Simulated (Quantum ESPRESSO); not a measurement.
# SrTl3 (P1) in Quantum ESPRESSO: reference runs

Aim: a first look at SrTl3 with PBE, on the cell as given.

Everything below comes from runs of Quantum ESPRESSO 7.5. Logs are shortened: lines on timing, memory, paths and dates and some standing lists are left out, and cuts for length are marked.

**1. The structure**

The typed cell holds 4 atoms: a = 4.944 Å, b = 4.944 Å, c = 4.944 Å, α = 90.00°, β = 90.00°, γ = 90.00°.

The cell comes from a database or a generator and needn't be the stable form of this composition.

**2. Single point, PBE**

Input file pw.in:

```
&CONTROL
  calculation = 'scf'
  prefix = 'pwscf'
  outdir = './tmp'
  pseudo_dir = './pseudo'
  tprnfor = .true.
  tstress = .true.
  disk_io = 'nowf'
/
&SYSTEM
  ibrav = 0
  nat = 4
  ntyp = 2
  ecutwfc = 55
  ecutrho = 440
  nbnd = 34
  occupations = 'smearing'
  smearing = 'fd'
  degauss = 0.00367493
/
&ELECTRONS
  conv_thr = 8d-10
  electron_maxstep = 120
  mixing_beta = 0.5
/
ATOMIC_SPECIES
Sr    87.6200 Sr_pbe_v1.uspp.F.UPF
Tl   204.3800 Tl_pbe_v1.2.uspp.F.UPF
CELL_PARAMETERS angstrom
   4.9441873400    0.0000000000    0.0000000000
   0.0000000000    4.9441873400    0.0000000000
   0.0000000000    0.0000000000    4.9441873400
ATOMIC_POSITIONS crystal
Sr     0.9682048700    0.0400983300    0.0559813000
Tl     0.0105983800    0.4866338900    0.4813395700
Tl     0.5105983800    0.9866338900    0.4813395700
Tl     0.5105983800    0.4866338900    0.9813395700
K_POINTS automatic
6 6 6 0 0 0
```

Potentials or basis: SSSP 1.3 efficiency PBE.

The run is started by

```sh
$ OMP_NUM_THREADS=1 pw.x -in pw.in > pw.out
```

pw.out:

```text
This program is part of the open-source Quantum ESPRESSO suite
     for quantum simulation of materials; please cite
[... 6 lines left out ...]
     --------------------
     sticks:   dense  smooth     PW     G-vecs:    dense   smooth      PW
     Sum        3061    1533    437               127027    45025    7075

     Using Slab Decomposition

     bravais-lattice index     =            0
     lattice parameter (alat)  =       9.3432  a.u.
     unit-cell volume          =     815.6078 (a.u.)^3
     number of atoms/cell      =            4
     number of atomic types    =            2
     number of electrons       =        49.00
     number of Kohn-Sham states=           34
     kinetic-energy cutoff     =      55.0000  Ry
     charge density cutoff     =     440.0000  Ry
     scf convergence threshold =      8.0E-10
     mixing beta               =       0.5000
     number of iterations used =            8  plain     mixing
     Exchange-correlation= SLA  PW   PBE  PBE
                           (   1   4   3   4   0   0   0)

     celldm(1)=   9.343160  celldm(2)=   0.000000  celldm(3)=   0.000000
     celldm(4)=   0.000000  celldm(5)=   0.000000  celldm(6)=   0.000000

     crystal axes: (cart. coord. in units of alat)
               a(1) = (   1.000000   0.000000   0.000000 )
               a(2) = (   0.000000   1.000000   0.000000 )
               a(3) = (   0.000000   0.000000   1.000000 )

     reciprocal axes: (cart. coord. in units 2 pi/alat)
               b(1) = (  1.000000  0.000000  0.000000 )
               b(2) = (  0.000000  1.000000  0.000000 )
               b(3) = (  0.000000  0.000000  1.000000 )

     PseudoPot. # 1 for Sr read from file:
     Sr_pbe_v1.uspp.F.UPF
     Pseudo is Ultrasoft + core correction, Zval = 10.0
     Generated by new atomic code, or converted to UPF format
     Using radial grid of  883 points,  6 beta functions with:
                l(1) =   0
                l(2) =   0
                l(3) =   1
                l(4) =   1
                l(5) =   2
                l(6) =   2
     Q(r) pseudized with  6 coefficients,  rinner =    1.400   1.400   1.400
                                                       1.400   1.400

     PseudoPot. # 2 for Tl read from file:
     Tl_pbe_v1.2.uspp.F.UPF
     Pseudo is Ultrasoft + core correction, Zval = 13.0
     Generated by new atomic code, or converted to UPF format
     Using radial grid of  899 points,  6 beta functions with:
                l(1) =   0
                l(2) =   0
                l(3) =   1
                l(4) =   1
                l(5) =   2
                l(6) =   2
     Q(r) pseudized with  6 coefficients,  rinner =    1.100   1.100   1.100
                                                       1.100   1.100

     atomic species   valence    mass     pseudopotential
     Sr               10.00    87.62000     Sr( 1.00)
     Tl               13.00   204.38000     Tl( 1.00)

     No symmetry found

   Cartesian axes

     site n.     atom                  positions (alat units)
         1        Sr     tau(   1) = (   0.9682049   0.0400983   0.0559813  )
         2        Tl     tau(   2) = (   0.0105984   0.4866339   0.4813396  )
         3        Tl     tau(   3) = (   0.5105984   0.9866339   0.4813396  )
         4        Tl     tau(   4) = (   0.5105984   0.4866339   0.9813396  )

     number of k points=   112  Fermi-Dirac smearing, width (Ry)=  0.0037

     Number of k-points >= 100: set verbosity='high' to print them.

     Dense  grid:   127027 G-vectors     FFT dimensions: (  64,  64,  64)

     Smooth grid:    45025 G-vectors     FFT dimensions: (  45,  45,  45)

     Check: negative core charge=   -0.000002

     Initial potential from superposition of free atoms

     starting charge      48.9517, renormalised to      49.0000

     negative rho (up, down):  2.136E-01 0.000E+00
     Starting wfcs are   40 randomized atomic wfcs

     Self-consistent Calculation

     iteration #  1     ecut=    55.00 Ry     beta= 0.50
     Davidson diagonalization with overlap
     ethr =  1.00E-02,  avg # of iterations =  3.7

     Threshold (ethr) on eigenvalues was too large:
     Diagonalizing with lowered threshold

     Davidson diagonalization with overlap
     ethr =  9.05E-05,  avg # of iterations =  8.2

     negative rho (up, down):  2.156E-01 0.000E+00

     total energy              =    -505.08019908 Ry
     estimated scf accuracy    <       0.05262509 Ry

     iteration #  2     ecut=    55.00 Ry     beta= 0.50
     Davidson diagonalization with overlap
     ethr =  1.07E-04,  avg # of iterations =  2.1

     negative rho (up, down):  2.179E-01 0.000E+00

     total energy              =    -505.08801696 Ry
     estimated scf accuracy    <       0.00413306 Ry

     iteration #  3     ecut=    55.00 Ry     beta= 0.50
     Davidson diagonalization with overlap
     c_bands:  1 eigenvalues not converged
     ethr =  8.43E-06,  avg # of iterations =  5.1

     negative rho (up, down):  2.194E-01 0.000E+00

     total energy              =    -505.08901943 Ry
     estimated scf accuracy    <       0.00065909 Ry

     iteration #  4     ecut=    55.00 Ry     beta= 0.50
     Davidson diagonalization with overlap
     c_bands:  1 eigenvalues not converged
     ethr =  1.35E-06,  avg # of iterations =  5.8

     negative rho (up, down):  2.205E-01 0.000E+00

     total energy              =    -505.08907308 Ry
     estimated scf accuracy    <       0.00011827 Ry

     iteration #  5     ecut=    55.00 Ry     beta= 0.50
     Davidson diagonalization with overlap
     ethr =  2.41E-07,  avg # of iterations =  2.2

     negative rho (up, down):  2.204E-01 0.000E+00

     total energy              =    -505.08909486 Ry
     estimated scf accuracy    <       0.00000944 Ry

     iteration #  6     ecut=    55.00 Ry     beta= 0.50
     Davidson diagonalization with overlap
     ethr =  1.93E-08,  avg # of iterations =  3.0

     negative rho (up, down):  2.204E-01 0.000E+00

     total energy              =    -505.08909933 Ry
     estimated scf accuracy    <       0.00000064 Ry

     iteration #  7     ecut=    55.00 Ry     beta= 0.50
     Davidson diagonalization with overlap
     ethr =  1.30E-09,  avg # of iterations =  5.1

     negative rho (up, down):  2.204E-01 0.000E+00

     total energy              =    -505.08909968 Ry
     estimated scf accuracy    <       0.00000043 Ry

     iteration #  8     ecut=    55.00 Ry     beta= 0.50
     Davidson diagonalization with overlap
     ethr =  8.84E-10,  avg # of iterations =  3.0

     negative rho (up, down):  2.204E-01 0.000E+00

     total energy              =    -505.08909987 Ry
     estimated scf accuracy    <       0.00000013 Ry

     iteration #  9     ecut=    55.00 Ry     beta= 0.50
     Davidson diagonalization with overlap
     ethr =  2.64E-10,  avg # of iterations =  2.0

     negative rho (up, down):  2.204E-01 0.000E+00

     total energy              =    -505.08909990 Ry
     estimated scf accuracy    <          2.7E-09 Ry

     iteration # 10     ecut=    55.00 Ry     beta= 0.50
     Davidson diagonalization with overlap
     ethr =  5.48E-12,  avg # of iterations =  5.2

     negative rho (up, down):  2.204E-01 0.000E+00

     End of self-consistent calculation

     Number of k-points >= 100: set verbosity='high' to print the bands.

     the Fermi energy is    10.0695 ev

!    total energy              =    -505.08909990 Ry
     estimated scf accuracy    <          4.6E-10 Ry
     smearing contrib. (-TS)   =      -0.00181881 Ry
     internal energy E=F+TS    =    -505.08728110 Ry

     The total energy is F=E-TS. E is the sum of the following terms:
     one-electron contribution =     -84.12448394 Ry
     hartree contribution      =      78.05398471 Ry
     xc contribution           =    -204.63640649 Ry
     ewald contribution        =    -294.38037539 Ry

     convergence has been achieved in  10 iterations

     negative rho (up, down):  2.204E-01 0.000E+00

     Forces acting on atoms (cartesian axes, Ry/au):

     atom    1 type  1   force =     0.03059898   -0.03833372   -0.05135727
     atom    2 type  2   force =     0.00482908    0.02504900    0.03031974
     atom    3 type  2   force =    -0.01942242   -0.00569736    0.02787272
     atom    4 type  2   force =    -0.01600564    0.01898208   -0.00683519

     Total force =     0.091996     Total SCF correction =     0.000044

     Computing stress (Cartesian axis) and pressure

     negative rho (up, down):  2.204E-01 0.000E+00
          total   stress  (Ry/bohr**3)                   (kbar)     P=       24.36
   0.00016538  -0.00002174  -0.00003839           24.33       -3.20       -5.65
  -0.00002174   0.00016783   0.00005255           -3.20       24.69        7.73
  -0.00003839   0.00005255   0.00016362           -5.65        7.73       24.07

=------------------------------------------------------------------------------=
   JOB DONE.
=------------------------------------------------------------------------------=
```

Wall time 5 min (1 thread of Intel Xeon Platinum 8375C at 2.90GHz (Ice Lake), shared host); peak memory 0.8 GiB.

What came out:

```yaml
Free_energy: -6872.0873 eV
Pressure: 2.4 GPa
Largest_force: 1.826 eV/Å
Band_gap_on_the_k_mesh: none (metal or under the smearing width)
```

Forces in eV/Å, atoms in the order of the input:
```
Sr   0.787 -0.986 -1.320
Tl   0.124  0.644  0.780
Tl  -0.499 -0.146  0.717
Tl  -0.412  0.488 -0.176
```

Stress tensor (GPa, compression positive):
```
 2.43 -0.32 -0.56
-0.32  2.47  0.77
-0.56  0.77  2.41
```

Caveat: forces of over 1 eV/Å show positions far from the minimum, so gaps and moduli don't describe the material at rest.
